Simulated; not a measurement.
**C2H4GeS: a few dozen steps of dynamics**

What does C2H4GeS do in its first 15 fs with a Nosé-Hoover thermostat, with the temperature set to 500 K?

The runs use an electronic-structure code, Gaussian basis; revPBE/6-31G* with D3(BJ) with three-body dispersion.

## Step 1: Structure used throughout

An earlier PBE0-D4/def2-TZVP relaxation fixed the geometry.

SMILES `S=[C]1[CH2][GeH2]1`, 8 atoms, charge 0, spin multiplicity 1.

Atoms are counted from 1 here; the program's logs count them from 0.

Bond lengths: S1–C2 1.598 Å, C2–C3 1.462 Å, C2–Ge4 1.940 Å, C3–Ge4 2.001 Å, C3–H5 1.088 Å, C3–H6 1.092 Å, Ge4–H7 1.526 Å, Ge4–H8 1.526 Å. Angles: S1–C2–C3 137.3°, S1–C2–Ge4 144.9°, C3–C2–Ge4 70.5°, C2–C3–Ge4 66.0°, C2–C3–H5 119.8°, C2–C3–H6 114.3°, Ge4–C3–H5 132.8°, Ge4–C3–H6 102.6°, H5–C3–H6 113.3°, C2–Ge4–C3 43.5°, C2–Ge4–H7 117.7°, C2–Ge4–H8 123.8°, C3–Ge4–H7 121.5°, C3–Ge4–H8 111.7°, H7–Ge4–H8 117.0°.

## Step 2: The run

in.yaml reads:

```yaml
crystal:
  periodic: [false, false, false]
  atoms:
    - {symbol: S, position_ang: [-1.689016, 1.850283, 0.675775]}
    - {symbol: C, position_ang: [-0.644916, 0.659791, 0.464467]}
    - {symbol: C, position_ang: [0.783890, 0.520402, 0.189531]}
    - {symbol: Ge, position_ang: [-0.319873, -1.024052, -0.441974]}
    - {symbol: H, position_ang: [1.314158, 1.312849, -0.333622]}
    - {symbol: H, position_ang: [1.358343, 0.083975, 1.009245]}
    - {symbol: H, position_ang: [-0.766267, -1.143193, -1.895886]}
    - {symbol: H, position_ang: [0.055779, -2.317157, 0.276663]}
basis:
  gaussian: {orbitals: "6-31G*"}
hamiltonian: {xc: {name: revPBE}, dispersion: d3bjatm}
md: {timestep: 0.5 fs, n_steps: 30, ensemble: nvt_nose_hoover, temperature: 500, initial_velocities: maxwell_boltzmann, seed: 199}
```

Started as:

```bash
$ dft run in.yaml --threads 2 --pin off --events-out ev --progress --plain --max-ram 4352MiB
```

The program printed:

```text
Functional definition: revPBE
  name "revPBE"
  cite "Zhang & Yang, Phys. Rev. Lett. 80, 890 (1998) doi:10.1103/PhysRevLett.80.890"
  cite "Perdew, Burke & Ernzerhof, Phys. Rev. Lett. 77, 3865 (1996) doi:10.1103/PhysRevLett.77.3865"
  parameter kappa = 1.245
  parameter beta = 0.06672455060314922
  exchange = pbe_x(kappa = kappa, mu = beta*pi^2/3)
  correlation = pbe_c(beta = beta)
1075 factors; their error is unknown
mean field evaluation 1: about -69466.3554 eV, gradient 6.2e1 eV
mean field evaluation 2: about -69421.1377 eV, gradient 1.3e2 eV
mean field evaluation 4: about -69474.8191 eV, gradient 1.7e1 eV
mean field evaluation 8: about -69475.5163 eV, gradient 7.6e-2 eV
mean field evaluation 16: about -69475.4646 eV, gradient 2.2e-4 eV
mean field -69475.46459659 eV, -2553.1762317632 hartree, gradient 3.6e-5 eV, S^2 0.000000; 0 other end points of the search recorded, 0 dependent functions left out
the calculation of the forces begins
reference -69475.46464340 eV, -2553.1762334835 hartree; 32, 32 occupied and 60, 60 virtual orbitals, 1075 factors
md step     0: t =     0.00 fs  T =   500.0 K  F+E_penalty+E_count = -69475.92271392 eV  E_kin = 0.387780 eV  conserved = -69475.53493393 eV  (29 SCF iters)
these checks for a lower state are left out or cut short: starts, cluster_reference, orbital_swaps, neighbouring_geometries, increment
1075 factors; their error is unknown
mean field -69475.45617321 eV, -2553.1759222098 hartree, gradient 1.1e-5 eV, S^2 0.000000; 0 other end points of the search recorded, 0 dependent functions left out
the calculation of the forces begins
reference -69475.45621998 eV, -2553.1759239285 hartree; 32, 32 occupied and 60, 60 virtual orbitals, 1075 factors
md step     1: t =     0.50 fs  T =   489.2 K  F+E_penalty+E_count = -69475.91432016 eV  E_kin = 0.379394 eV  conserved = -69475.53492607 eV  (32 SCF iters)
these checks for a lower state are left out or cut short: starts, cluster_reference, orbital_swaps, neighbouring_geometries, increment
1075 factors; their error is unknown
mean field evaluation 32: about -69475.4259 eV, gradient 1.1e-5 eV
mean field -69475.42593587 eV, -2553.1748110080 hartree, gradient 1.1e-5 eV, S^2 0.000000; 0 other end points of the search recorded, 0 dependent functions left out
the calculation of the forces begins
reference -69475.42598259 eV, -2553.1748127250 hartree; 32, 32 occupied and 60, 60 virtual orbitals, 1075 factors
md step     2: t =     1.00 fs  T =   450.6 K  F+E_penalty+E_count = -69475.88406272 eV  E_kin = 0.349489 eV  conserved = -69475.53457452 eV  (33 SCF iters)
[... from here on, the SCF cycles and remarks between the steps are left out ...]
md step     3: t =     1.50 fs  T =   391.7 K  F+E_penalty+E_count = -69475.83770110 eV  E_kin = 0.303754 eV  conserved = -69475.53394962 eV  (33 SCF iters)
md step     4: t =     2.00 fs  T =   324.9 K  F+E_penalty+E_count = -69475.78519524 eV  E_kin = 0.252001 eV  conserved = -69475.53320150 eV  (33 SCF iters)
md step     5: t =     2.50 fs  T =   265.4 K  F+E_penalty+E_count = -69475.73833612 eV  E_kin = 0.205822 eV  conserved = -69475.53252915 eV  (33 SCF iters)
md step     6: t =     3.00 fs  T =   226.4 K  F+E_penalty+E_count = -69475.70765517 eV  E_kin = 0.175558 eV  conserved = -69475.53212406 eV  (33 SCF iters)
md step     7: t =     3.50 fs  T =   215.9 K  F+E_penalty+E_count = -69475.69950324 eV  E_kin = 0.167451 eV  conserved = -69475.53209348 eV  (33 SCF iters)
md step     8: t =     4.00 fs  T =   234.7 K  F+E_penalty+E_count = -69475.71438532 eV  E_kin = 0.182024 eV  conserved = -69475.53242277 eV  (33 SCF iters)
md step     9: t =     4.50 fs  T =   276.3 K  F+E_penalty+E_count = -69475.74716968 eV  E_kin = 0.214273 eV  conserved = -69475.53298591 eV  (32 SCF iters)
md step    10: t =     5.00 fs  T =   329.4 K  F+E_penalty+E_count = -69475.78897220 eV  E_kin = 0.255490 eV  conserved = -69475.53360907 eV  (32 SCF iters)
md step    11: t =     5.50 fs  T =   381.5 K  F+E_penalty+E_count = -69475.82981247 eV  E_kin = 0.295853 eV  conserved = -69475.53413621 eV  (33 SCF iters)
md step    12: t =     6.00 fs  T =   421.4 K  F+E_penalty+E_count = -69475.86108038 eV  E_kin = 0.326855 eV  conserved = -69475.53446126 eV  (33 SCF iters)
md step    13: t =     6.50 fs  T =   442.3 K  F+E_penalty+E_count = -69475.87726978 eV  E_kin = 0.343037 eV  conserved = -69475.53453509 eV  (33 SCF iters)
md step    14: t =     7.00 fs  T =   442.1 K  F+E_penalty+E_count = -69475.87682998 eV  E_kin = 0.342842 eV  conserved = -69475.53436131 eV  (33 SCF iters)
md step    15: t =     7.50 fs  T =   423.7 K  F+E_penalty+E_count = -69475.86212974 eV  E_kin = 0.328571 eV  conserved = -69475.53400303 eV  (33 SCF iters)
md step    16: t =     8.00 fs  T =   393.8 K  F+E_penalty+E_count = -69475.83847159 eV  E_kin = 0.305407 eV  conserved = -69475.53357813 eV  (32 SCF iters)
md step    17: t =     8.50 fs  T =   360.5 K  F+E_penalty+E_count = -69475.81224976 eV  E_kin = 0.279602 eV  conserved = -69475.53322860 eV  (31 SCF iters)
md step    18: t =     9.00 fs  T =   330.5 K  F+E_penalty+E_count = -69475.78876791 eV  E_kin = 0.256356 eV  conserved = -69475.53305800 eV  (33 SCF iters)
md step    19: t =     9.50 fs  T =   307.2 K  F+E_penalty+E_count = -69475.77065050 eV  E_kin = 0.238283 eV  conserved = -69475.53307783 eV  (33 SCF iters)
md step    20: t =    10.00 fs  T =   290.4 K  F+E_penalty+E_count = -69475.75763132 eV  E_kin = 0.225198 eV  conserved = -69475.53320897 eV  (32 SCF iters)
md step    21: t =    10.50 fs  T =   277.5 K  F+E_penalty+E_count = -69475.74771910 eV  E_kin = 0.215227 eV  conserved = -69475.53333446 eV  (33 SCF iters)
md step    22: t =    11.00 fs  T =   266.3 K  F+E_penalty+E_count = -69475.73894944 eV  E_kin = 0.206493 eV  conserved = -69475.53336668 eV  (33 SCF iters)
md step    23: t =    11.50 fs  T =   255.9 K  F+E_penalty+E_count = -69475.73073417 eV  E_kin = 0.198433 eV  conserved = -69475.53328213 eV  (32 SCF iters)
md step    24: t =    12.00 fs  T =   247.8 K  F+E_penalty+E_count = -69475.72426164 eV  E_kin = 0.192198 eV  conserved = -69475.53311632 eV  (34 SCF iters)
md step    25: t =    12.50 fs  T =   245.2 K  F+E_penalty+E_count = -69475.72198837 eV  E_kin = 0.190179 eV  conserved = -69475.53293797 eV  (33 SCF iters)
md step    26: t =    13.00 fs  T =   251.4 K  F+E_penalty+E_count = -69475.72660571 eV  E_kin = 0.194996 eV  conserved = -69475.53282022 eV  (33 SCF iters)
md step    27: t =    13.50 fs  T =   268.7 K  F+E_penalty+E_count = -69475.73992107 eV  E_kin = 0.208404 eV  conserved = -69475.53281763 eV  (32 SCF iters)
md step    28: t =    14.00 fs  T =   297.1 K  F+E_penalty+E_count = -69475.76199377 eV  E_kin = 0.230440 eV  conserved = -69475.53295812 eV  (33 SCF iters)
md step    29: t =    14.50 fs  T =   333.9 K  F+E_penalty+E_count = -69475.79069736 eV  E_kin = 0.258984 eV  conserved = -69475.53323807 eV  (33 SCF iters)
these checks for a lower state are left out or cut short: starts, cluster_reference, orbital_swaps, neighbouring_geometries, increment
1075 factors; their error is unknown
mean field -69475.36984834 eV, -2553.1727498294 hartree, gradient 1.5e-5 eV, S^2 0.000000; 0 other end points of the search recorded, 0 dependent functions left out
the calculation of the forces begins
reference -69475.36989499 eV, -2553.1727515437 hartree; 32, 32 occupied and 60, 60 virtual orbitals, 1075 factors
1075 factors; their error is unknown
mean field evaluation 256: about -69474.6421 eV, gradient 1.7e1 eV
mean field -69475.36984834 eV, -2553.1727498294 hartree, gradient 2.5e-5 eV, S^2 0.000000; 1 other end points of the search recorded, 0 dependent functions left out
the calculation of the forces begins
reference -69475.36989499 eV, -2553.1727515437 hartree; 32, 32 occupied and 60, 60 virtual orbitals, 1075 factors
md step    30: t =    15.00 fs  T =   373.7 K  F+E_penalty+E_count = -69475.82177256 eV  E_kin = 0.289811 eV  conserved = -69475.53362576 eV  (30 SCF iters)
Total energy: -69475.82181920 eV, -2553.1893594523 hartree
Atom 0 at    -1.707335     1.858736     0.645191 Å, force     0.441452    -0.453025     0.148932 eV/Å
Atom 1 at    -0.613575     0.626857     0.587741 Å, force     0.528079     0.302190    -0.537248 eV/Å
Atom 2 at     0.829678     0.514991     0.198615 Å, force     0.344684     1.164443     0.052127 eV/Å
Atom 3 at    -0.328724    -1.019602    -0.446705 Å, force    -0.891268    -0.148486    -0.874092 eV/Å
Atom 4 at     1.345167     1.399130    -0.304825 Å, force    -0.532307    -0.925624     0.568060 eV/Å
Atom 5 at     1.511289    -0.085035     0.862307 Å, force    -0.481193     0.484358    -0.300174 eV/Å
Atom 6 at    -0.947688    -1.283391    -1.901929 Å, force     0.324295     0.318415     0.630976 eV/Å
Atom 7 at     0.354620    -2.226781     0.137365 Å, force     0.266258    -0.742269     0.311419 eV/Å
Dipole moment:     0.445736    -0.424498    -0.189257 e Å
```

It took 49 s on 2 threads of Arm Neoverse V2, shared host.

## Step 3: Frames and traces

Every 2 steps, with energies from the start:

```
time (fs)  T (K)  potential (meV)  conserved (meV)  Ge4–H7 (Å)
      0.0    500              0.0             0.00       1.526
      1.0    451             38.7             0.36       1.474
      2.0    325            137.5             1.73       1.436
      3.0    226            215.1             2.81       1.420
      4.0    235            208.3             2.51       1.429
      5.0    329            133.7             1.32       1.463
      6.0    421             61.6             0.47       1.512
      7.0    442             45.9             0.57       1.567
      8.0    394             84.2             1.36       1.620
      9.0    331            133.9             1.88       1.664
     10.0    290            165.1             1.72       1.694
     11.0    266            183.8             1.57       1.708
     12.0    248            198.5             1.82       1.705
     13.0    251            196.1             2.11       1.686
     14.0    297            160.7             1.98       1.651
     15.0    374            100.9             1.31       1.603
```

Positions (Å) and forces (eV/Å) at 15.0 fs:

```xyz
8

S    -1.707    1.859    0.645    0.441   -0.453    0.149
C    -0.614    0.627    0.588    0.528    0.302   -0.537
C     0.830    0.515    0.199    0.345    1.164    0.052
Ge   -0.329   -1.020   -0.447   -0.891   -0.148   -0.874
H     1.345    1.399   -0.305   -0.532   -0.926    0.568
H     1.511   -0.085    0.862   -0.481    0.484   -0.300
H    -0.948   -1.283   -1.902    0.324    0.318    0.631
H     0.355   -2.227    0.137    0.266   -0.742    0.311
```

## Step 4: Outcome

| quantity | value |
| --- | --- |
| length | 30 steps of 0.5 fs |
| temperature, first and last frame | 500, 374 K |
| temperature, second half | mean 308 K, from 245 to 424 K |
| swing of the potential | 223 meV |
| largest change of the conserved energy | 2.84 meV |
| range of Ge4–H7 | 1.420 to 1.709 Å |

In words: The temperature starts at 500 K and ranges from 216 to 500 K; in so small a system it swings widely. The conserved energy moves by 2.84 meV, 1.3 % of the potential's swing, so the step is short enough for this stretch. Ge4–H7 swings most, by 0.29 Å; no bond breaks. A run of 15 fs gives no averages.
